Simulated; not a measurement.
# BiSb4O: a trial structure relaxed, part 2 of 2

Aim: relax a trial structure of BiSb4O and see where it ends.

DFT PBE, scalar-relativistic, plane waves, PAW.

## Step 4: Full relaxation

The end of the coarse run is made exact in the group found at a tolerance of 0.06 Å and reduced to its primitive cell.

Input file input.yaml:

```yaml
crystal:
  lattice:
    - [0.0, 4.3570432828, 4.3570432828]
    - [4.3570432828, 0.0, 4.3570432828]
    - [4.3570432828, 4.3570432828, 0.0]
  atoms:
    - { symbol: Sb, position: [0.3786240159, 0.3786240159, 0.8641279524] }
    - { symbol: Sb, position: [0.8641279524, 0.3786240159, 0.3786240159] }
    - { symbol: Sb, position: [0.3786240159, 0.3786240159, 0.3786240159] }
    - { symbol: Sb, position: [0.3786240159, 0.8641279524, 0.3786240159] }
    - { symbol: Bi, position: [0.0, 0.0, 0.0] }
    - { symbol: O, position: [0.75, 0.75, 0.75] }
basis:
  ecutwfc: 420
kpoints:
  mp_grid: { grid: [8, 8, 8] }
hamiltonian:
  xc: pbe
scf:
  occupations: { method: gaussian, width: 0.1 }
output:
  forces: true
  stress: true
  eigenvalues: true
relax:
  adjacent_minimum: "off"
  f_tol: 0.01
  max_steps: 80
  cell: { stress_tol: 0.05 }
```

Run with:

```
$ dft run input.yaml --threads 1 --pin off --max-ram 2560MiB --backend cpu --events-out ev --progress --plain --runs-dir out
```

Log:

```text
Warning: RAYON_NUM_THREADS=1 ignored (pool sized by the plan → 1); use --threads N
Engine: dft, x86_64-unknown-linux-gnu
Pseudopotentials: kind: paw
Pseudopotential: Sb, paw, valence charge 15, recommended cutoff 420 eV (normal), Sb.paw
Pseudopotential: Bi, paw, valence charge 15, recommended cutoff 420 eV (normal), Bi.paw
Pseudopotential: O, paw, valence charge 6, recommended cutoff 420 eV (normal), O.paw
Functional definition: PBE
  parameter kappa = 0.804
  parameter beta = 0.06672455060314922
  exchange = pbe_x(kappa = kappa, mu = beta*pi^2/3)
  correlation = pbe_c(beta = beta)
Crystal: 6 atoms, lattice volume = 165.427 Å³
Basis set: ecut = 420 eV, 3287 PW (Γ), exchange–correlation on 90×90×90 points (8 copies of the dense FFT grid, shifted against one another)
Bands: 49, of which v1, the nominal top of the filled ones, is band 41 counted from 1 (40 counted from 0)
Symmetry: 24 space group operations
Space group: F-43m (ITA 216), of the structure as read, at distance tolerance 5.5e-5 Å
k-points: 29 of 512 (time reversal used)
Non-local potential: Sb, projectors of the file, l = 0: 2, l = 1: 2, l = 2: 2, l = 3: 2
Non-local potential: Bi, projectors of the file, l = 0: 2, l = 1: 2, l = 2: 2, l = 3: 2
Non-local potential: O, projectors of the file, l = 0: 2, l = 1: 2, l = 2: 1
PAW form: soft (Blöchl's): semilocal exchange-correlation on the pseudo side does not see the compensation charge
PAW one-centre angular grid: Sb, 590 points (default); XC on 64 Gauss nodes
PAW one-centre angular grid: Bi, 590 points (default); XC on 64 Gauss nodes
PAW one-centre angular grid: O, 110 points (default); XC on 64 Gauss nodes
Initial density: superposition of atomic densities (neutral atoms: chi_scale 0, normalization atom), corrected by the library's trained network
Initial wavefunctions: pseudopotential atomic-orbital guess
Functional: x = pbe(κ = 0.804, μ = 0.2195149727645171), c = pbe(β = 0.06672455060314922)
SCF iter   1: F=—  HF=-38895.879201 eV  |F-HF|=—  |Δ(HF+E_count)|=         —  Δρ=1.16e-2  dr2=4.42e-1  ethr=1.77e-3  ⟨swp⟩=9.3  Hψ=6022  notcnv=0
preconditioner: auto → Kerker (q_TF=auto, 2.422 Å⁻¹)  [metal: Δε(μ)=0.018 eV  Ē_g=7.613 eV  σ=0.100 eV  W_gap=0.10  n_scr=50 (ndim 8)  ℏωp=16.1 eV  f_vac=0.000  D(μ)=6.52/eV (n_scr^D=58)]
SCF iter   2: F=—  HF=-38895.856647 eV  |F-HF|=—  |Δ(HF+E_count)|=   2.26e-2  Δρ=4.97e-3  dr2=9.37e-2  ethr=5.46e-4  ⟨swp⟩=1.0  Hψ=1653  notcnv=0  defer=1
SCF iter   3: F=—  HF=-38895.849604 eV  |F-HF|=—  |Δ(HF+E_count)|=   7.04e-3  Δρ=7.97e-4  dr2=2.25e-3  ethr=1.16e-4  ⟨swp⟩=1.0  Hψ=1365  notcnv=0  defer=1
SCF iter   4: F=—  HF=-38895.849490 eV  |F-HF|=—  |Δ(HF+E_count)|=   1.14e-4  Δρ=2.26e-4  dr2=1.56e-4  ethr=2.78e-6  ⟨swp⟩=2.0  Hψ=1711  notcnv=0  defer=1
SCF iter   5: F=—  HF=-38895.849451 eV  |F-HF|=—  |Δ(HF+E_count)|=   3.88e-5  Δρ=7.62e-5  dr2=1.31e-5  ethr=1.92e-7  ⟨swp⟩=3.0  Hψ=2786  notcnv=0  defer=1
SCF iter   6: F=—  HF=-38895.849509 eV  |F-HF|=—  |Δ(HF+E_count)|=   5.81e-5  Δρ=2.67e-5  dr2=2.08e-6  ethr=1.61e-8  ⟨swp⟩=2.7  Hψ=2755  notcnv=0  defer=1
SCF iter   7: F=—  HF=-38895.849509 eV  |F-HF|=—  |Δ(HF+E_count)|=   1.86e-7  Δρ=8.60e-6  dr2=1.53e-7  ethr=2.56e-9  ⟨swp⟩=2.0  Hψ=1760  notcnv=0  defer=1
SCF iter   8: F=-38895.849509 eV  HF=-38895.849509 eV  |F-HF|=4.78e-9  |Δ(HF+E_count)|=   1.24e-8  Δρ=2.25e-6  dr2=1.39e-8  ethr=1.23e-10  ⟨swp⟩=9.9  Hψ=5664  notcnv=0
SCF 1 converged in 8 iterations: F = -38895.849509 eV  dr2 = 1.39e-8
relax step   1: F+E_penalty+E_count = -38895.84950878 eV  Δ(F+E_penalty+E_count) = +0.000e0 eV  max|allowed force component| = 8.959e-2 eV/Å  Δτ_max = 0.0000 Å  P = -0.500 GPa  Ω = 165.427 Å³  (8 SCF iters, dr2 threshold 1.00e-7 eV, accepted)
Crystal: 6 atoms, lattice volume = 162.685 Å³
Basis set: ecut = 420 eV, 3143 PW (Γ), exchange–correlation on 90×90×90 points (8 copies of the dense FFT grid, shifted against one another)
Initial density: handed on by an earlier stage of this run
Initial wavefunctions: those handed on with the density
iter 1 solved again at ethr=3.05e-5 eV; its pass at ethr=3.10e-3 eV (dr2=2.47e-2 eV) is discarded
SCF iter   1: F=—  HF=-38895.862350 eV  |F-HF|=—  |Δ(HF+E_count)|=         —  Δρ=2.84e-3  dr2=2.52e-2  ethr=3.05e-5  ⟨swp⟩=1.1  Hψ=6755  notcnv=0
preconditioner: auto → Kerker (q_TF=auto, 2.429 Å⁻¹)  [metal: Δε(μ)=0.023 eV  Ē_g=7.655 eV  σ=0.100 eV  W_gap=0.13  n_scr=50 (ndim 8)  ℏωp=16.2 eV  f_vac=0.000  D(μ)=7.14/eV (n_scr^D=58)]
SCF iter   2: F=—  HF=-38895.861223 eV  |F-HF|=—  |Δ(HF+E_count)|=   1.13e-3  Δρ=1.39e-3  dr2=6.50e-3  ethr=3.05e-5  ⟨swp⟩=1.0  Hψ=1421  notcnv=0
SCF iter   3: F=—  HF=-38895.860696 eV  |F-HF|=—  |Δ(HF+E_count)|=   5.27e-4  Δρ=1.91e-4  dr2=1.69e-4  ethr=8.02e-6  ⟨swp⟩=1.0  Hψ=1421  notcnv=0
SCF iter   4: F=—  HF=-38895.860741 eV  |F-HF|=—  |Δ(HF+E_count)|=   4.55e-5  Δρ=6.55e-5  dr2=8.53e-6  ethr=2.09e-7  ⟨swp⟩=2.8  Hψ=2271  notcnv=0
SCF iter   5: F=—  HF=-38895.860739 eV  |F-HF|=—  |Δ(HF+E_count)|=   1.63e-6  Δρ=2.27e-5  dr2=1.24e-6  ethr=1.05e-8  ⟨swp⟩=2.0  Hψ=2309  notcnv=0
SCF iter   6: F=-38895.860740 eV  HF=-38895.860740 eV  |F-HF|=5.74e-8  |Δ(HF+E_count)|=   2.14e-7  Δρ=5.39e-6  dr2=1.29e-7  ethr=7.41e-10  ⟨swp⟩=7.3  Hψ=5685  notcnv=0
SCF 2 converged in 6 iterations: F = -38895.860740 eV  dr2 = 1.29e-7
relax step   2: F+E_penalty+E_count = -38895.86073962 eV  Δ(F+E_penalty+E_count) = -1.123e-2 eV  max|allowed force component| = 1.172e-3 eV/Å  Δτ_max = 0.0203 Å  P = +0.180 GPa  Ω = 162.685 Å³  energy of the carried Pulay correction = +1.716e-3 eV  (6 SCF iters, dr2 threshold 6.00e-7 eV, accepted)
Crystal: 6 atoms, lattice volume = 163.378 Å³
iter 1 solved again at ethr=1.19e-6 eV; its pass at ethr=3.10e-3 eV (dr2=9.66e-4 eV) is discarded
SCF iter   1: F=—  HF=-38895.860558 eV  |F-HF|=—  |Δ(HF+E_count)|=         —  Δρ=5.27e-4  dr2=8.38e-4  ethr=1.19e-6  ⟨swp⟩=2.0  Hψ=6432  notcnv=0
preconditioner: auto → Kerker (q_TF=auto, 2.427 Å⁻¹)  [metal: Δε(μ)=0.023 eV  Ē_g=7.641 eV  σ=0.100 eV  W_gap=0.13  n_scr=50 (ndim 8)  ℏωp=16.2 eV  f_vac=0.000  D(μ)=7.02/eV (n_scr^D=58)]
SCF iter   2: F=—  HF=-38895.860526 eV  |F-HF|=—  |Δ(HF+E_count)|=   3.25e-5  Δρ=2.40e-4  dr2=1.88e-4  ethr=1.03e-6  ⟨swp⟩=1.0  Hψ=1421  notcnv=0
SCF iter   3: F=—  HF=-38895.860519 eV  |F-HF|=—  |Δ(HF+E_count)|=   6.70e-6  Δρ=2.42e-5  dr2=2.12e-6  ethr=2.33e-7  ⟨swp⟩=1.0  Hψ=1421  notcnv=0
SCF iter   4: F=—  HF=-38895.860581 eV  |F-HF|=—  |Δ(HF+E_count)|=   6.23e-5  Δρ=8.33e-6  dr2=1.78e-7  ethr=2.62e-9  ⟨swp⟩=2.0  Hψ=1879  notcnv=0
iter 5 did not close the SCF: its close was put off for the readings that it lacked (scf_convergence_deferred on its scf_iter line)
SCF iter   5: F=-38895.860581 eV  HF=-38895.860581 eV  |F-HF|=3.78e-9  |Δ(HF+E_count)|=   2.45e-8  Δρ=3.75e-6  dr2=2.58e-8  ethr=2.19e-10  ⟨swp⟩=2.0  Hψ=2600  notcnv=0
SCF iter   6: F=-38895.860581 eV  HF=-38895.860581 eV  |F-HF|=9.09e-10  |Δ(HF+E_count)|=   2.58e-9  Δρ=1.24e-6  dr2=4.80e-9  ethr=3.18e-11  ⟨swp⟩=2.3  Hψ=4074  notcnv=0
SCF 3 converged in 6 iterations: F = -38895.860581 eV  dr2 = 4.80e-9
relax step   3: F+E_penalty+E_count = -38895.86058129 eV  Δ(F+E_penalty+E_count) = +1.583e-4 eV  max|allowed force component| = 4.019e-3 eV/Å  Δτ_max = 0.0001 Å  P = -0.050 GPa  Ω = 163.378 Å³  energy of the carried Pulay correction = +1.279e-3 eV  (6 SCF iters, dr2 threshold 8.06e-8 eV, accepted)
Initial wavefunctions: pseudopotential atomic-orbital guess (no wavefunctions were taken with the density)
iter 1 solved again at ethr=8.44e-7 eV; its pass at ethr=3.10e-3 eV (dr2=6.84e-4 eV) is discarded
SCF iter   1: F=—  HF=-38895.859294 eV  |F-HF|=—  |Δ(HF+E_count)|=         —  Δρ=4.04e-5  dr2=1.04e-6  ethr=8.44e-7  ⟨swp⟩=3.0  Hψ=9330  notcnv=0
eigensolver tolerance schedule: the retry pair's looser diagonalisation over-reported the residual by 653.75 of it (diagonalisation noise at 0.22 of the residual, at the tolerance the schedule requests for it); recorded, not acted on — ethr = c·dr2/N_el stays at c = 1.0e-1
preconditioner: auto → Kerker (q_TF=auto, 2.427 Å⁻¹)  [metal: Δε(μ)=0.025 eV  Ē_g=7.640 eV  σ=0.100 eV  W_gap=0.14  n_scr=50 (ndim 8)  ℏωp=16.2 eV  f_vac=0.000  D(μ)=7.05/eV (n_scr^D=58)]
SCF iter   2: F=—  HF=-38895.859357 eV  |F-HF|=—  |Δ(HF+E_count)|=   6.37e-5  Δρ=2.06e-5  dr2=2.44e-7  ethr=1.29e-9  ⟨swp⟩=3.0  Hψ=2775  notcnv=0
SCF iter   3: F=—  HF=-38895.859358 eV  |F-HF|=—  |Δ(HF+E_count)|=   1.80e-7  Δρ=3.10e-6  dr2=9.23e-9  ethr=3.01e-10  ⟨swp⟩=2.0  Hψ=2023  notcnv=0
SCF iter   4: F=—  HF=-38895.859358 eV  |F-HF|=—  |Δ(HF+E_count)|=  5.38e-10  Δρ=1.41e-6  dr2=1.92e-9  ethr=1.14e-11  ⟨swp⟩=2.2  Hψ=2116  notcnv=0
SCF iter   5: F=—  HF=-38895.859358 eV  |F-HF|=—  |Δ(HF+E_count)|=  6.77e-10  Δρ=2.27e-7  dr2=7.16e-11  ethr=2.37e-12  ⟨swp⟩=2.0  Hψ=2024  notcnv=0
SCF iter   6: F=-38895.859358 eV  HF=-38895.859358 eV  |F-HF|=1.46e-11  |Δ(HF+E_count)|=  7.28e-12  Δρ=1.13e-7  dr2=1.88e-11  ethr=1.00e-12  ⟨swp⟩=6.5  Hψ=4988  notcnv=0
SCF 4 converged in 6 iterations: F = -38895.859358 eV  dr2 = 1.88e-11
relax step   4: F+E_penalty+E_count = -38895.85935755 eV  Δ(F+E_penalty+E_count) = +1.224e-3 eV  max|allowed force component| = 3.991e-3 eV/Å  Δτ_max = 0.0000 Å  P = -0.057 GPa  Ω = 163.378 Å³  stress off target by 5.71e-2 GPa  SCF on the basis re-selected at this cell (its energy is not comparable with the rows above)  (6 SCF iters)
basis re-selected at this cell: Δ(F+E_penalty+E_count) = +1.224e-3 eV, ΔP = -0.007 GPa vs the last step (what re-selecting the basis moved, of the pressure what is left beyond the Pulay correction that the steps carried, after the strain that the cell walked since its last selection, with what the two solves' SCF thresholds leave and, on support functions, any second-order correction that the steps lacked; it is no measure of the basis error at this ecutwfc). This SCF's stress stands 5.71e-2 GPa from its target on what of the cell is left free (relax.cell.stress_tol is 5.00e-2 GPa) and its largest allowed force component is 3.99e-3 eV/Å (relax.f_tol is 1.00e-2 eV/Å): not within both, so this SCF does not close the relaxation
Crystal: 6 atoms, lattice volume = 163.217 Å³
iter 1 solved again at ethr=5.39e-8 eV; its pass at ethr=3.10e-3 eV (dr2=4.36e-5 eV) is discarded
SCF iter   1: F=—  HF=-38895.859438 eV  |F-HF|=—  |Δ(HF+E_count)|=         —  Δρ=1.10e-4  dr2=3.67e-5  ethr=5.39e-8  ⟨swp⟩=2.0  Hψ=6423  notcnv=0
preconditioner: auto → Kerker (q_TF=auto, 2.428 Å⁻¹)  [metal: Δε(μ)=0.027 eV  Ē_g=7.645 eV  σ=0.100 eV  W_gap=0.15  n_scr=50 (ndim 8)  ℏωp=16.2 eV  f_vac=0.000  D(μ)=7.04/eV (n_scr^D=58)]
SCF iter   2: F=—  HF=-38895.859437 eV  |F-HF|=—  |Δ(HF+E_count)|=   1.77e-6  Δρ=5.26e-5  dr2=9.04e-6  ethr=4.53e-8  ⟨swp⟩=1.0  Hψ=1421  notcnv=0
SCF iter   3: F=—  HF=-38895.859433 eV  |F-HF|=—  |Δ(HF+E_count)|=   3.89e-6  Δρ=7.77e-6  dr2=2.28e-7  ethr=1.12e-8  ⟨swp⟩=1.0  Hψ=1421  notcnv=0
SCF iter   4: F=—  HF=-38895.859496 eV  |F-HF|=—  |Δ(HF+E_count)|=   6.29e-5  Δρ=2.66e-6  dr2=1.40e-8  ethr=2.82e-10  ⟨swp⟩=2.2  Hψ=1855  notcnv=0
iter 5 did not close the SCF: its close was put off for the readings that it lacked (scf_convergence_deferred on its scf_iter line)
SCF iter   5: F=-38895.859496 eV  HF=-38895.859496 eV  |F-HF|=1.53e-10  |Δ(HF+E_count)|=   2.56e-9  Δρ=1.08e-6  dr2=2.71e-9  ethr=1.73e-11  ⟨swp⟩=2.0  Hψ=2525  notcnv=0
SCF iter   6: F=-38895.859496 eV  HF=-38895.859496 eV  |F-HF|=8.73e-11  |Δ(HF+E_count)|=  4.73e-10  Δρ=2.62e-7  dr2=2.96e-10  ethr=3.35e-12  ⟨swp⟩=2.1  Hψ=4605  notcnv=0
SCF 5 converged in 6 iterations: F = -38895.859496 eV  dr2 = 2.96e-10
relax step   5: F+E_penalty+E_count = -38895.85949559 eV  Δ(F+E_penalty+E_count) = -1.380e-4 eV  max|allowed force component| = 2.532e-4 eV/Å  Δτ_max = 0.0006 Å  P = -0.001 GPa  Ω = 163.217 Å³  energy of the carried Pulay correction = +1.015e-4 eV  (6 SCF iters, dr2 threshold 8.14e-9 eV, accepted)
iter 1 solved again at ethr=8.63e-7 eV; its pass at ethr=3.10e-3 eV (dr2=6.99e-4 eV) is discarded
SCF iter   1: F=—  HF=-38895.859339 eV  |F-HF|=—  |Δ(HF+E_count)|=         —  Δρ=5.54e-6  dr2=2.50e-8  ethr=8.63e-7  ⟨swp⟩=3.1  Hψ=9346  notcnv=0
eigensolver tolerance schedule: the retry pair's looser diagonalisation over-reported the residual by 27979.42 of it (diagonalisation noise at an unbounded share of the residual, at the tolerance the schedule requests for it); recorded, not acted on — ethr = c·dr2/N_el stays at c = 1.0e-1
preconditioner: auto → Kerker (q_TF=auto, 2.428 Å⁻¹)  [metal: Δε(μ)=0.026 eV  Ē_g=7.645 eV  σ=0.100 eV  W_gap=0.15  n_scr=50 (ndim 8)  ℏωp=16.2 eV  f_vac=0.000  D(μ)=7.03/eV (n_scr^D=58)]
SCF iter   2: F=—  HF=-38895.859394 eV  |F-HF|=—  |Δ(HF+E_count)|=   5.58e-5  Δρ=3.46e-6  dr2=1.15e-8  ethr=3.08e-11  ⟨swp⟩=4.0  Hψ=4186  notcnv=0
SCF iter   3: F=—  HF=-38895.859394 eV  |F-HF|=—  |Δ(HF+E_count)|=   2.40e-9  Δρ=2.34e-6  dr2=4.92e-9  ethr=1.42e-11  ⟨swp⟩=2.0  Hψ=1652  notcnv=0
SCF iter   4: F=—  HF=-38895.859394 eV  |F-HF|=—  |Δ(HF+E_count)|=  7.71e-10  Δρ=4.51e-7  dr2=1.99e-10  ethr=6.07e-12  ⟨swp⟩=2.9  Hψ=2703  notcnv=0
iter 5 did not close the SCF: its close was put off for the readings that it lacked (scf_convergence_deferred on its scf_iter line)
SCF iter   5: F=-38895.859394 eV  HF=-38895.859394 eV  |F-HF|=2.91e-11  |Δ(HF+E_count)|=  4.37e-11  Δρ=2.15e-7  dr2=4.88e-11  ethr=1.00e-12  ⟨swp⟩=2.0  Hψ=1449  notcnv=0
SCF iter   6: F=-38895.859394 eV  HF=-38895.859394 eV  |F-HF|=0.00e0  |Δ(HF+E_count)|=  1.46e-11  Δρ=2.94e-8  dr2=2.56e-12  ethr=1.00e-12  ⟨swp⟩=4.8  Hψ=5006  notcnv=0
SCF 6 converged in 6 iterations: F = -38895.859394 eV  dr2 = 2.56e-12
relax step   6: F+E_penalty+E_count = -38895.85939433 eV  Δ(F+E_penalty+E_count) = +1.013e-4 eV  max|allowed force component| = 2.559e-4 eV/Å  Δτ_max = 0.0000 Å  P = -0.001 GPa  Ω = 163.217 Å³  stress off target by 9.08e-4 GPa  SCF on the basis re-selected at this cell (its energy is not comparable with the rows above)  (6 SCF iters)
basis re-selected at this cell: Δ(F+E_penalty+E_count) = +1.013e-4 eV, ΔP = -0.000 GPa vs the last step (what re-selecting the basis moved, of the pressure what is left beyond the Pulay correction that the steps carried, after the strain that the cell walked since its last selection, with what the two solves' SCF thresholds leave and, on support functions, any second-order correction that the steps lacked; it is no measure of the basis error at this ecutwfc). This SCF's stress stands 9.08e-4 GPa from its target on what of the cell is left free (relax.cell.stress_tol is 5.00e-2 GPa) and its largest allowed force component is 2.56e-4 eV/Å (relax.f_tol is 1.00e-2 eV/Å): within both
SCF converged after 6 iterations
Free energy (F): -38895.859394 eV
Harris-Foulkes:  -38895.859394 eV  (|F-HF|=0.00e0)
Internal energy: -38895.824230 eV  (E = F + TS)
E sigma→0 (E₀):  -38895.841812 eV
Entropy (-TS):   -0.035164 eV (-5.861 meV/atom)
Fermi energy:    9.412223 eV
--- Per-component energies (eV) ---
  E_band       = -810.189502
  E_kinetic    = 1294.732141
  E_local      = -8281.089126  (includes V_loc(G=0)·N_el)
  E_nonlocal   = 2055.925608
  E_hartree    = 3515.748747
  E_xc         = -775.919200
  E_vxc        = -619.092551  (∫ρ·V_xc dr)
  E_paw        = -29117.895236  (= ΣΔE_a)
  E_vpaw       = -2292.164813  (= ΣTr[D̂ρ^β])
  E_aug_tail   = 0.001826  (compensation charges beyond the density's cutoff)
  E_ewald      = -7587.328991
  E_smearing   = -0.035164  (= −TS)
  E_closure    = 0.000000  (closes the sum)
  Σ components = -38895.859394   (vs F -38895.859394, Δ=0.00e0)
--- Forces (eV/Å), atoms counted from 1 ---
  atom   1  Sb     0.00025587     0.00025587    -0.00025587
  atom   2  Sb    -0.00025587     0.00025587     0.00025587
  atom   3  Sb    -0.00025587    -0.00025587    -0.00025587
  atom   4  Sb     0.00025587    -0.00025587     0.00025587
  atom   5  Bi    -0.00000000    -0.00000000     0.00000000
  atom   6  O     -0.00000000     0.00000000     0.00000000
  max |Σ_I F_I| component: 1.37e-16 eV/Å
--- Stress (GPa, compression-positive) ---
       -0.000908       0.000000       0.000000
        0.000000      -0.000908       0.000000
        0.000000       0.000000      -0.000908
  P = ⅓ Tr σ = -0.0009 GPa (-0.009 kbar)
--- Band table (eV; the first three rows and the last of 29) ---
  k-point 0: bands = ["-20.0384", "-19.9868", "-19.9868", "-19.9856", "-19.9856", "-19.9856", "-19.8895", "-19.8895", "-19.8895", "-19.8473", "-19.8473", "-19.8473", "-19.8417", "-19.8417", "-19.8265", "-19.8265", "-19.8265", "-19.7705", "-19.7705", "-19.7705", "-13.9049", "-13.9049", "-13.9026", "-13.9026", "-13.9026", "-5.7563", "-3.4290", "-0.6694", "1.6213", "1.6213", "1.6213", "2.8497", "5.0505", "5.0505", "5.0505", "7.1489", "7.1489", "8.0904", "8.0904", "8.0904", "10.0858", "10.0858", "10.0858", "13.3274", "13.3274", "13.3274", "13.7985", "14.8579", "14.8579"]
  k-point 1: bands = ["-20.0336", "-19.9859", "-19.9859", "-19.9837", "-19.9789", "-19.9789", "-19.8895", "-19.8880", "-19.8880", "-19.8486", "-19.8486", "-19.8473", "-19.8425", "-19.8425", "-19.8332", "-19.8272", "-19.8272", "-19.7771", "-19.7771", "-19.7705", "-13.9049", "-13.9049", "-13.9026", "-13.9026", "-13.9026", "-5.7515", "-3.3581", "-0.7492", "1.0771", "1.5803", "1.5803", "3.3383", "5.1570", "5.1570", "5.3840", "6.9602", "6.9602", "8.2531", "8.4363", "8.4363", "9.7633", "10.1168", "10.1168", "12.7943", "12.7943", "13.3501", "13.9185", "14.4041", "14.7425"]
  k-point 2: bands = ["-20.0225", "-19.9846", "-19.9846", "-19.9762", "-19.9587", "-19.9587", "-19.8895", "-19.8840", "-19.8840", "-19.8534", "-19.8534", "-19.8517", "-19.8474", "-19.8435", "-19.8435", "-19.8308", "-19.8308", "-19.7938", "-19.7938", "-19.7705", "-13.9049", "-13.9049", "-13.9026", "-13.9025", "-13.9025", "-5.7403", "-3.1469", "-1.0245", "0.3862", "1.4893", "1.4893", "3.9062", "5.3355", "5.3355", "6.3593", "6.9167", "6.9167", "8.6367", "8.9471", "8.9471", "9.1529", "10.1568", "10.1568", "11.8337", "11.8337", "12.7355", "13.4068", "14.6427", "14.6427"]
  k-point 28: bands = ["-19.9740", "-19.9670", "-19.9670", "-19.9582", "-19.9200", "-19.9102", "-19.8928", "-19.8880", "-19.8755", "-19.8754", "-19.8709", "-19.8690", "-19.8578", "-19.8520", "-19.8456", "-19.8451", "-19.8341", "-19.8280", "-19.8158", "-19.8121", "-13.9051", "-13.9048", "-13.9027", "-13.9023", "-13.9021", "-5.7181", "-1.8915", "-1.6431", "-1.5185", "1.0098", "1.4265", "5.2875", "5.7155", "6.8225", "7.6186", "8.0131", "8.1743", "8.2512", "8.3905", "8.8878", "9.4837", "9.7668", "9.9893", "11.1573", "11.6210", "11.7197", "11.8694", "12.3542", "12.4041"]
--- Relaxed structure (4 steps of the walk, 4 accepted, 2 SCFs on fresh bases) ---
  F+E_penalty+E_count = -38895.85939433 eV   max|allowed force component| = 2.559e-4 eV/Å   (the final SCF, on the basis selected at the relaxed cell)
  cell:  # Å, volume = 163.2175 Å³
    - [-3.7196215840137806e-33, 4.33756037236394, 4.33756037236394]
    - [4.33756037236394, -1.0955049870725517e-33, 4.33756037236394]
    - [4.33756037236394, 4.33756037236394, -2.2674405546385374e-33]
  atoms:
    - { symbol: Sb, position: [0.37730922463625466, 0.37730922463625466, 0.868072326091236] }
    - { symbol: Sb, position: [0.868072326091236, 0.37730922463625466, 0.3773092246362547] }
    - { symbol: Sb, position: [0.37730922463625466, 0.37730922463625466, 0.37730922463625466] }
    - { symbol: Sb, position: [0.37730922463625466, 0.868072326091236, 0.3773092246362547] }
    - { symbol: Bi, position: [-1.1531903852963931e-17, -1.1667210044117982e-17, -1.1601889813905687e-17] }
    - { symbol: O, position: [0.7500000000000001, 0.7500000000000001, 0.7500000000000001] }
```

It took 1.9 min on 1 thread of Intel Xeon Platinum 8259CL at 2.50GHz (Skylake/Cascade Lake), shared host; peak memory 0.58 GiB.

The steps of the relaxation:

| step | E - E(step 1) (eV/cell) | largest force component (eV/Å) | pressure (GPa) | volume (Å³) |
| --- | --- | --- | --- | --- |
| 1 | 0.0000 | 0.0896 | -0.50 | 165.43 |
| 2 | -0.0112 | 0.0012 | 0.18 | 162.68 |
| 3 | -0.0111 | 0.0040 | -0.05 | 163.38 |
| 4 | -0.0098 | 0.0040 | -0.06 | 163.38 |
| 5 | -0.0100 | 0.0003 | 0.00 | 163.22 |
| 6 | -0.0099 | 0.0003 | 0.00 | 163.22 |

Step 1 is the start. Steps 4, 6 each repeat the geometry before them on a plane-wave basis chosen anew, so the energy can jump there without any move.

Lengths and angles in the start's conventional setting:

|  | before | after | change |
| --- | --- | --- | --- |
| a (Å) | 8.714 | 8.675 | -0.4 % |
| b (Å) | 8.714 | 8.675 | -0.4 % |
| c (Å) | 8.714 | 8.675 | -0.4 % |
| volume (Å³/atom) | 27.57 | 27.20 | -1.3 % |
| shortest distance (Å) | 2.992 | 3.010 | +0.6 % |
| space group (0.01 Å) | F-43m | F-43m | same |

The run keeps the 24 symmetry operations of the start, so it could not have lowered the symmetry.

## Step 5: Summary of results

What follows sums up all 2 parts. Changes of volume or cell count from the first structure of part 1.

```
                                                              quantity                                                                      value
                                symmetry at the end (tolerance 0.05 Å)                                                space group F-43m (No. 216)
                                                     conventional cell  a = 8.675 Å, b = 8.675 Å, c = 8.675 Å, α = 90.00°, β = 90.00°, γ = 90.00°
                                                                volume                                                              27.20 Å³/atom
energy over the elements (uncorrected; H, N, O, F and Cl as molecules)                                                              +0.60 eV/atom
                                                       gap on the mesh                                                               none (metal)
```

In words: The space group F-43m (No. 216) is kept, and the volume per atom grows by 7.7 % from the first guess. With a positive formation energy it can't be a ground state. No finished test with a distortion of lower symmetry is shown, so the end may be a saddle point. Spin-orbit coupling is left out for Bi, Sb. The final runs have no spin polarisation, so no magnetic state was tried and one may lie lower.
